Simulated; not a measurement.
# MoN2: energy landscapes, part 2 of 2

Aim: for MoN2, break the symmetry and see whether a relaxation comes back and disturb the structure and relax it again.

DFT PBE, scalar-relativistic, plane waves, PAW. Earlier steps stand in the parts before.

**11. Relaxation of the disturbed structure**

File input.yaml:

```yaml
crystal:
  lattice:
    - [4.3330619496, 0.0, 0.0]
    - [0.0, 4.3330619496, 0.0]
    - [0.0, 0.0, 2.751891716]
  atoms:
    - { symbol: Mo, position: [0.509083382, 0.4980802055, -0.0193181002] }
    - { symbol: Mo, position: [0.009083382, -0.0019197945, -0.0193181002] }
    - { symbol: "N", position: [0.8833622818, 0.38886387, 0.5096590501] }
    - { symbol: "N", position: [0.1075543362, 0.6130559244, 0.5096590501] }
    - { symbol: "N", position: [0.3833622818, 0.1130559244, 0.5096590501] }
    - { symbol: "N", position: [0.6075543362, 0.88886387, 0.5096590501] }
basis:
  ecutwfc: 420
kpoints:
  mp_grid: { grid: [8, 8, 12] }
hamiltonian:
  xc: pbe
scf:
  occupations: { method: gaussian, width: 0.15 }
output:
  forces: true
  stress: true
  eigenvalues: true
relax:
  adjacent_minimum: "off"
  f_tol: 0.01
  max_steps: 80
  cell: { stress_tol: 0.1 }
```

On the command line:

```bash
> dft run input.yaml --threads 2 --pin off --max-ram 5120MiB --backend cpu --events-out ev --progress --plain --runs-dir out
```

What it wrote:

```text
Warning: RAYON_NUM_THREADS=2 ignored (pool sized by the plan → 2); use --threads N
Engine: dft, aarch64-unknown-linux-gnu
Pseudopotentials: kind: paw
Pseudopotential: Mo, paw, valence charge 14, recommended cutoff 420 eV (normal), Mo.paw
Pseudopotential: N, paw, valence charge 5, recommended cutoff 420 eV (normal), N.paw
Functional definition: PBE
  parameter kappa = 0.804
  parameter beta = 0.06672455060314922
  exchange = pbe_x(kappa = kappa, mu = beta*pi^2/3)
  correlation = pbe_c(beta = beta)
Crystal: 6 atoms, lattice volume = 51.668 Å³
Basis set: ecut = 420 eV, 1009 PW (Γ), exchange–correlation on 60×60×40 points (8 copies of the dense FFT grid, shifted against one another)
Bands: 30, of which v1, the nominal top of the filled ones, is band 24 counted from 1 (23 counted from 0)
Symmetry: 1 space group operations
Space group: P1 (ITA 1), of the structure as read, at distance tolerance 3.7e-5 Å
k-points: 388 of 768 (time reversal used)
Non-local potential: Mo, projectors of the file, l = 0: 3, l = 1: 2, l = 2: 2, l = 3: 1
Non-local potential: N, projectors of the file, l = 0: 2, l = 1: 2, l = 2: 1
PAW form: soft (Blöchl's): semilocal exchange-correlation on the pseudo side does not see the compensation charge
PAW one-centre angular grid: Mo, 590 points (default); XC on 64 Gauss nodes
PAW one-centre angular grid: N, 110 points (default); XC on 64 Gauss nodes
Initial density: superposition of atomic densities (neutral atoms: chi_scale 0, normalization atom), corrected by the library's trained network
Initial wavefunctions: pseudopotential atomic-orbital guess
Functional: x = pbe(κ = 0.804, μ = 0.2195149727645171), c = pbe(β = 0.06672455060314922)
SCF iter   1: F=—  HF=-11447.357671 eV  |F-HF|=—  |Δ(HF+E_count)|=         —  Δρ=1.79e-2  dr2=1.92e-1  ethr=1.77e-3  ⟨swp⟩=5.0  Hψ=48106  notcnv=0
preconditioner: auto → Kerker (q_TF=auto, 2.695 Å⁻¹)  [metal: Δε(μ)=0.013 eV  Ē_g=10.159 eV  σ=0.150 eV  W_gap=0.05  n_scr=10 (ndim 8)  ℏωp=29.2 eV  f_vac=0.000  D(μ)=1.50/eV (n_scr^D=10)]
SCF iter   2: F=—  HF=-11447.332874 eV  |F-HF|=—  |Δ(HF+E_count)|=   2.48e-2  Δρ=8.57e-3  dr2=4.24e-2  ethr=4.00e-4  ⟨swp⟩=1.0  Hψ=14744  notcnv=0
SCF iter   3: F=—  HF=-11447.326410 eV  |F-HF|=—  |Δ(HF+E_count)|=   6.46e-3  Δρ=1.78e-3  dr2=9.02e-4  ethr=8.83e-5  ⟨swp⟩=2.1  Hψ=14445  notcnv=0
SCF iter   4: F=—  HF=-11447.326243 eV  |F-HF|=—  |Δ(HF+E_count)|=   1.67e-4  Δρ=2.93e-4  dr2=5.76e-5  ethr=1.88e-6  ⟨swp⟩=2.8  Hψ=18329  notcnv=0
SCF iter   5: F=—  HF=-11447.326293 eV  |F-HF|=—  |Δ(HF+E_count)|=   5.06e-5  Δρ=9.80e-5  dr2=4.18e-6  ethr=1.20e-7  ⟨swp⟩=2.0  Hψ=16128  notcnv=0
SCF iter   6: F=—  HF=-11447.326293 eV  |F-HF|=—  |Δ(HF+E_count)|=   1.67e-7  Δρ=2.80e-5  dr2=5.54e-7  ethr=8.71e-9  ⟨swp⟩=2.0  Hψ=17297  notcnv=0
SCF iter   7: F=-11447.326293 eV  HF=-11447.326293 eV  |F-HF|=3.04e-9  |Δ(HF+E_count)|=   4.74e-8  Δρ=5.64e-6  dr2=1.63e-8  ethr=2.08e-10  ⟨swp⟩=8.7  Hψ=46680  notcnv=0
SCF 1 converged in 7 iterations: F = -11447.326293 eV  dr2 = 1.63e-8
relax step   1: F+E_penalty+E_count = -11447.32629318 eV  Δ(F+E_penalty+E_count) = +0.000e0 eV  max|allowed force component| = 1.045e0 eV/Å  Δτ_max = 0.0000 Å  P = +1.662 GPa  Ω = 51.668 Å³  (7 SCF iters, dr2 threshold 1.00e-7 eV, accepted)
Crystal: 6 atoms, lattice volume = 51.806 Å³
Basis set: ecut = 420 eV, 1025 PW (Γ), exchange–correlation on 60×60×40 points (8 copies of the dense FFT grid, shifted against one another)
Initial density: handed on by an earlier stage of this run
Initial wavefunctions: those handed on with the density
iter 1 solved again at ethr=3.30e-5 eV; its pass at ethr=3.10e-3 eV (dr2=1.58e-2 eV) is discarded
SCF iter   1: F=—  HF=-11447.375614 eV  |F-HF|=—  |Δ(HF+E_count)|=         —  Δρ=9.21e-3  dr2=1.61e-2  ethr=3.30e-5  ⟨swp⟩=1.5  Hψ=63533  notcnv=0
preconditioner: auto → Kerker (q_TF=auto, 2.694 Å⁻¹)  [metal: Δε(μ)=0.003 eV  Ē_g=10.025 eV  σ=0.150 eV  W_gap=0.01  n_scr=10 (ndim 8)  ℏωp=29.2 eV  f_vac=0.000  D(μ)=1.56/eV (n_scr^D=10)]
SCF iter   2: F=—  HF=-11447.374352 eV  |F-HF|=—  |Δ(HF+E_count)|=   1.26e-3  Δρ=5.04e-3  dr2=5.14e-3  ethr=3.30e-5  ⟨swp⟩=1.0  Hψ=11643  notcnv=0
SCF iter   3: F=—  HF=-11447.373789 eV  |F-HF|=—  |Δ(HF+E_count)|=   5.63e-4  Δρ=7.28e-4  dr2=3.43e-4  ethr=1.07e-5  ⟨swp⟩=2.7  Hψ=18118  notcnv=0
SCF iter   4: F=—  HF=-11447.373819 eV  |F-HF|=—  |Δ(HF+E_count)|=   2.98e-5  Δρ=3.03e-4  dr2=4.32e-5  ethr=7.15e-7  ⟨swp⟩=2.5  Hψ=16928  notcnv=0
SCF iter   5: F=—  HF=-11447.373815 eV  |F-HF|=—  |Δ(HF+E_count)|=   3.35e-6  Δρ=4.22e-5  dr2=8.54e-7  ethr=9.00e-8  ⟨swp⟩=2.0  Hψ=16019  notcnv=0
SCF iter   6: F=-11447.373815 eV  HF=-11447.373815 eV  |F-HF|=4.68e-8  |Δ(HF+E_count)|=   3.86e-8  Δρ=9.72e-6  dr2=7.05e-8  ethr=1.25e-9  ⟨swp⟩=5.3  Hψ=46626  notcnv=0
SCF 2 converged in 6 iterations: F = -11447.373815 eV  dr2 = 7.05e-8
relax step   2: F+E_penalty+E_count = -11447.37381538 eV  Δ(F+E_penalty+E_count) = -4.752e-2 eV  max|allowed force component| = 3.627e-1 eV/Å  Δτ_max = 0.0351 Å  P = +0.031 GPa  Ω = 51.806 Å³  energy of the carried Pulay correction = -5.875e-4 eV  (6 SCF iters, dr2 threshold 6.00e-7 eV, accepted)
Crystal: 6 atoms, lattice volume = 51.491 Å³
Basis set: ecut = 420 eV, 1013 PW (Γ), exchange–correlation on 60×60×40 points (8 copies of the dense FFT grid, shifted against one another)
iter 1 solved again at ethr=4.02e-5 eV; its pass at ethr=3.10e-3 eV (dr2=1.93e-2 eV) is discarded
SCF iter   1: F=—  HF=-11447.411445 eV  |F-HF|=—  |Δ(HF+E_count)|=         —  Δρ=9.35e-3  dr2=1.95e-2  ethr=4.02e-5  ⟨swp⟩=1.4  Hψ=65044  notcnv=0
preconditioner: auto → Kerker (q_TF=auto, 2.697 Å⁻¹)  [metal: Δε(μ)=0.011 eV  Ē_g=10.060 eV  σ=0.150 eV  W_gap=0.04  n_scr=10 (ndim 8)  ℏωp=29.3 eV  f_vac=0.000  D(μ)=1.58/eV (n_scr^D=10)]
SCF iter   2: F=—  HF=-11447.410208 eV  |F-HF|=—  |Δ(HF+E_count)|=   1.24e-3  Δρ=5.29e-3  dr2=6.57e-3  ethr=4.02e-5  ⟨swp⟩=1.0  Hψ=11641  notcnv=0
SCF iter   3: F=—  HF=-11447.409427 eV  |F-HF|=—  |Δ(HF+E_count)|=   7.80e-4  Δρ=8.02e-4  dr2=3.03e-4  ethr=1.37e-5  ⟨swp⟩=2.8  Hψ=18177  notcnv=0
SCF iter   4: F=—  HF=-11447.409471 eV  |F-HF|=—  |Δ(HF+E_count)|=   4.37e-5  Δρ=2.95e-4  dr2=2.53e-5  ethr=6.31e-7  ⟨swp⟩=2.2  Hψ=17426  notcnv=0
SCF iter   5: F=—  HF=-11447.409472 eV  |F-HF|=—  |Δ(HF+E_count)|=   7.29e-7  Δρ=4.90e-5  dr2=7.64e-7  ethr=5.27e-8  ⟨swp⟩=2.4  Hψ=18237  notcnv=0
SCF iter   6: F=-11447.409472 eV  HF=-11447.409472 eV  |F-HF|=5.56e-9  |Δ(HF+E_count)|=   1.50e-7  Δρ=9.05e-6  dr2=2.53e-8  ethr=1.25e-9  ⟨swp⟩=5.2  Hψ=46569  notcnv=0
SCF 3 converged in 6 iterations: F = -11447.409472 eV  dr2 = 2.53e-8
relax step   3: F+E_penalty+E_count = -11447.40947187 eV  Δ(F+E_penalty+E_count) = -3.566e-2 eV  max|allowed force component| = 9.237e-2 eV/Å  Δτ_max = 0.0459 Å  P = +1.056 GPa  Ω = 51.491 Å³  energy of the carried Pulay correction = +7.559e-4 eV  (6 SCF iters, dr2 threshold 6.00e-7 eV, accepted)
[... 13 lines left out ...]
relax step   4: F+E_penalty+E_count = -11447.40887810 eV  Δ(F+E_penalty+E_count) = +5.938e-4 eV  max|allowed force component| = 1.415e-1 eV/Å  Δτ_max = 0.0053 Å  P = -0.189 GPa  Ω = 51.735 Å³  energy of the carried Pulay correction = -2.844e-4 eV  (6 SCF iters, dr2 threshold 6.00e-7 eV, accepted)
[... 12 lines left out ...]
relax step   5: F+E_penalty+E_count = -11447.41098053 eV  Δ(F+E_penalty+E_count) = -2.102e-3 eV  max|allowed force component| = 4.145e-3 eV/Å  Δτ_max = 0.0033 Å  P = -0.027 GPa  Ω = 51.678 Å³  energy of the carried Pulay correction = -4.322e-5 eV  (6 SCF iters, dr2 threshold 6.00e-7 eV, accepted)
[... 15 lines left out ...]
relax step   6: F+E_penalty+E_count = -11447.41100839 eV  Δ(F+E_penalty+E_count) = -2.786e-5 eV  max|allowed force component| = 4.156e-3 eV/Å  Δτ_max = 0.0000 Å  P = -0.029 GPa  Ω = 51.678 Å³  stress off target by 1.34e-1 GPa  SCF on the basis re-selected at this cell (its energy is not comparable with the rows above)  (7 SCF iters)
[... 13 lines left out ...]
relax step   7: F+E_penalty+E_count = -11447.41104128 eV  Δ(F+E_penalty+E_count) = -3.288e-5 eV  max|allowed force component| = 9.928e-5 eV/Å  Δτ_max = 0.0002 Å  P = +0.002 GPa  Ω = 51.671 Å³  energy of the carried Pulay correction = +1.941e-5 eV  (6 SCF iters, dr2 threshold 4.50e-8 eV, accepted)
iter 1 solved again at ethr=1.67e-8 eV; its pass at ethr=3.10e-3 eV (dr2=8.01e-6 eV) is discarded
SCF iter   1: F=—  HF=-11447.410925 eV  |F-HF|=—  |Δ(HF+E_count)|=         —  Δρ=2.77e-6  dr2=7.05e-10  ethr=1.67e-8  ⟨swp⟩=3.7  Hψ=84815  notcnv=0
SCF iter   2: F=—  HF=-11447.411028 eV  |F-HF|=—  |Δ(HF+E_count)|=   1.03e-4  Δρ=1.09e-6  dr2=1.06e-10  ethr=1.00e-12  ⟨swp⟩=4.5  Hψ=60899  notcnv=0
iter 3 did not close the SCF: its close was put off for the readings that it lacked (scf_convergence_deferred on its scf_iter line)
SCF iter   3: F=-11447.411028 eV  HF=-11447.411028 eV  |F-HF|=1.09e-10  |Δ(HF+E_count)|=  1.55e-10  Δρ=6.99e-7  dr2=4.21e-11  ethr=1.00e-12  ⟨swp⟩=1.0  Hψ=11640  notcnv=0
iter 4 did not close the SCF: its close was put off for the readings that it lacked (scf_convergence_deferred on its scf_iter line)
SCF iter   4: F=-11447.411028 eV  HF=-11447.411028 eV  |F-HF|=3.64e-12  |Δ(HF+E_count)|=  1.20e-10  Δρ=3.79e-8  dr2=4.38e-13  ethr=1.00e-12  ⟨swp⟩=1.0  Hψ=11640  notcnv=0
iter 5 did not close the SCF: its close was put off for the readings that it lacked (scf_convergence_deferred on its scf_iter line)
SCF iter   5: F=-11447.411028 eV  HF=-11447.411028 eV  |F-HF|=0.00e0  |Δ(HF+E_count)|=  3.64e-12  Δρ=1.05e-8  dr2=3.72e-14  ethr=1.00e-12  ⟨swp⟩=1.0  Hψ=11640  notcnv=0
iter 6 did not close the SCF: its close was put off for the readings that it lacked (scf_convergence_deferred on its scf_iter line)
SCF iter   6: F=-11447.411028 eV  HF=-11447.411028 eV  |F-HF|=1.82e-12  |Δ(HF+E_count)|=  1.82e-12  Δρ=4.91e-9  dr2=1.41e-14  ethr=1.00e-12  ⟨swp⟩=1.0  Hψ=11640  notcnv=0
SCF iter   7: F=-11447.411028 eV  HF=-11447.411028 eV  |F-HF|=0.00e0  |Δ(HF+E_count)|=  1.82e-12  Δρ=2.34e-9  dr2=2.09e-15  ethr=1.00e-12  ⟨swp⟩=1.3  Hψ=24970  notcnv=0
SCF 8 converged in 7 iterations: F = -11447.411028 eV  dr2 = 2.09e-15
relax step   8: F+E_penalty+E_count = -11447.41102810 eV  Δ(F+E_penalty+E_count) = +1.317e-5 eV  max|allowed force component| = 1.031e-4 eV/Å  Δτ_max = 0.0000 Å  P = +0.002 GPa  Ω = 51.671 Å³  stress off target by 2.46e-3 GPa  SCF on the basis re-selected at this cell (its energy is not comparable with the rows above)  (7 SCF iters)
basis re-selected at this cell: Δ(F+E_penalty+E_count) = +1.317e-5 eV, ΔP = -0.001 GPa vs the last step (what re-selecting the basis moved, of the pressure what is left beyond the Pulay correction that the steps carried, after the strain that the cell walked since its last selection, with what the two solves' SCF thresholds leave and, on support functions, any second-order correction that the steps lacked; it is no measure of the basis error at this ecutwfc). This SCF's stress stands 2.46e-3 GPa from its target on what of the cell is left free (relax.cell.stress_tol is 1.00e-1 GPa) and its largest allowed force component is 1.03e-4 eV/Å (relax.f_tol is 1.00e-2 eV/Å): within both
SCF converged after 7 iterations
Free energy (F): -11447.411028 eV
Harris-Foulkes:  -11447.411028 eV  (|F-HF|=0.00e0)
Internal energy: -11447.393527 eV  (E = F + TS)
E sigma→0 (E₀):  -11447.402278 eV
Entropy (-TS):   -0.017501 eV (-2.917 meV/atom)
Fermi energy:    19.088205 eV
--- Per-component energies (eV) ---
  E_band       = -12.776582
  E_kinetic    = 1408.781759
  E_local      = -2010.249275  (includes V_loc(G=0)·N_el)
  E_nonlocal   = 466.566274
  E_hartree    = 624.275273
  E_xc         = -607.879420
  E_vxc        = -764.725634  (∫ρ·V_xc dr)
  E_paw        = -6909.726946  (= ΣΔE_a)
  E_vpaw       = -361.700637  (= ΣTr[D̂ρ^β])
  E_aug_tail   = 0.000384  (compensation charges beyond the density's cutoff)
  E_ewald      = -4419.161577
  E_smearing   = -0.017501  (= −TS)
  E_closure    = -0.000000  (closes the sum)
  Σ components = -11447.411028   (vs F -11447.411028, Δ=0.00e0)
--- Forces (eV/Å), atoms counted from 1 ---
  atom   1  Mo     0.00000353     0.00004322     0.00002512
  atom   2  Mo    -0.00001720    -0.00003381     0.00002671
  atom   3  N      0.00005134     0.00008086    -0.00001958
  atom   4  N     -0.00003775    -0.00010314    -0.00002728
  atom   5  N      0.00004471    -0.00008481     0.00000375
  atom   6  N     -0.00004471     0.00009773    -0.00000871
  max |Σ_I F_I| component: 9.44e-8 eV/Å
--- Stress (GPa, compression-positive) ---
        0.002329      -0.000069      -0.000456
       -0.000069       0.002219       0.000092
       -0.000456       0.000092       0.000233
  P = ⅓ Tr σ = 0.0016 GPa (0.016 kbar)
--- Band table (eV; the first three rows and the last of 388) ---
  k-point 0: bands = ["-42.9612", "-42.8994", "-17.1518", "-17.1518", "-16.8069", "-16.8069", "-16.7482", "-16.6793", "-2.3363", "-0.9890", "6.8677", "6.8677", "10.5385", "10.8416", "12.1901", "13.0383", "13.0383", "14.3217", "15.1408", "15.2027", "16.0699", "16.0699", "16.7736", "17.3056", "19.7126", "19.7126", "20.0901", "20.8097", "21.2803", "24.7181"]
  k-point 1: bands = ["-42.9538", "-42.8923", "-17.1409", "-17.1409", "-16.8205", "-16.7990", "-16.7990", "-16.7442", "-2.2563", "-0.9370", "6.7861", "6.7861", "10.6088", "10.9507", "12.4424", "12.8762", "12.8762", "13.5053", "14.6152", "15.9117", "16.1172", "16.1172", "16.8697", "17.6031", "19.8825", "19.8825", "20.1725", "20.8308", "21.3558", "24.5107"]
  k-point 2: bands = ["-42.9335", "-42.8729", "-17.1108", "-17.1108", "-17.0146", "-16.9189", "-16.7771", "-16.7771", "-2.0341", "-0.7900", "6.5657", "6.5657", "10.7895", "11.1693", "12.4334", "12.4704", "12.4704", "13.1499", "13.5465", "16.2510", "16.2510", "17.0132", "17.1566", "17.8092", "20.3367", "20.3367", "20.4163", "20.8885", "21.6288", "23.9327"]
  k-point 387: bands = ["-42.8204", "-42.8204", "-17.6716", "-17.6716", "-17.0352", "-17.0352", "-16.6541", "-16.6541", "-1.0345", "-1.0345", "7.1713", "7.1713", "11.1363", "11.1363", "11.4893", "11.4893", "13.3909", "13.3909", "13.7622", "13.7622", "13.9004", "13.9004", "17.7423", "17.7423", "21.5265", "21.5265", "22.4525", "22.4525", "23.2525", "23.2525"]
--- Relaxed structure (6 steps of the walk, 6 accepted, 2 SCFs on fresh bases) ---
  F+E_penalty+E_count = -11447.41102810 eV   max|allowed force component| = 1.031e-4 eV/Å   (the final SCF, on the basis selected at the relaxed cell)
  cell:  # Å, volume = 51.6714 Å³
    - [4.333459268855633, 5.944121664644363e-7, 4.2518415435254824e-6]
    - [5.944121664644363e-7, 4.333458431882467, -8.617014944225803e-7]
    - [2.7003093095524633e-6, -5.472594741889675e-7, 2.751571701950335]
  atoms:
    - { symbol: Mo, position: [0.4999997216471292, 0.49999910314699314, -1.6470227241898134e-6] }
    - { symbol: Mo, position: [1.6857231762701155e-7, 8.473432906664068e-7, -1.7996434131909038e-6] }
    - { symbol: N, position: [0.8879030910633656, 0.38790300341854517, 0.5000019979064614] }
    - { symbol: N, position: [0.11209674389961105, 0.6120976502455834, 0.5000021532312074] }
    - { symbol: N, position: [0.38790329524495476, 0.11209702913600425, 0.4999995220452834] }
    - { symbol: N, position: [0.6120969795726214, 0.8879023665095833, 0.49999977348318514] }
```

It took 4.1 min on 2 threads of Arm Neoverse V2, shared host; peak memory 0.79 GiB.

Relaxation path:

| step | E - E(step 1) (eV/cell) | largest force component (eV/Å) | pressure (GPa) | volume (Å³) |
| --- | --- | --- | --- | --- |
| 1 | 0.0000 | 1.0452 | 1.66 | 51.67 |
| 2 | -0.0475 | 0.3627 | 0.03 | 51.81 |
| 3 | -0.0832 | 0.0924 | 1.06 | 51.49 |
| 4 | -0.0826 | 0.1415 | -0.19 | 51.73 |
| 5 | -0.0847 | 0.0041 | -0.03 | 51.68 |
| 6 | -0.0847 | 0.0042 | -0.03 | 51.68 |
| 7 | -0.0847 | 0.0001 | 0.00 | 51.67 |
| 8 | -0.0847 | 0.0001 | 0.00 | 51.67 |

Step 1 is the start. Steps 6, 8 each repeat the geometry before them on a plane-wave basis chosen anew, so the energy can jump there without any move.

|  | before | after | change |
| --- | --- | --- | --- |
| a (Å) | 4.333 | 4.333 | 0.0 % |
| b (Å) | 4.333 | 4.333 | 0.0 % |
| c (Å) | 2.752 | 2.752 | 0.0 % |
| volume (Å³/atom) | 8.61 | 8.61 | 0.0 % |
| shortest distance (Å) | 1.374 | 1.374 | 0.0 % |
| space group (0.01 Å) | P1 | P4/mbm | changed |

**12. Outcome**

This closing draws on all 2 parts. Changes of volume or cell count from the first structure of part 1.

```
                                                                                                                quantity                                        value
                                                         cost of the disturbance (symmetry broken, then relaxed, step 5)                               140.1 meV/atom
                                       end of the relaxation, from the reference (symmetry broken, then relaxed, step 5)                              +127.4 meV/atom
                                                               final space group (symmetry broken, then relaxed, step 5)      P1 (tolerance 0.05 Å; reference P4/mbm)
                                                       cost of the disturbance (test of stability by relaxation, step 9)                                14.1 meV/atom
                                     end of the relaxation, from the reference (test of stability by relaxation, step 9)                                -0.0 meV/atom
                                                             final space group (test of stability by relaxation, step 9)  P4/mbm (tolerance 0.05 Å; reference P4/mbm)
                                                                 volume change (test of stability by relaxation, step 9)                                      +0.01 %
                           step 3, run with mixing.algorithm anderson, mixing.beta 0.005, mixing.ndim 1 (against step 2)                     converged, 36 SCF cycles
step 8, run with mixing.algorithm broyden, mixing.beta 0.05, mixing.ndim 2, lower_state_search standard (against step 7)                                 0.0 meV/atom
```

Symmetry broken, then relaxed, step 5: it ends 127.4 meV/atom above the reference, since the strained cell was held fixed. Test of stability by relaxation, step 9: the relaxation returns to the undisturbed structure, within 1.5 meV/atom: a sign of a true local minimum against this disturbance.
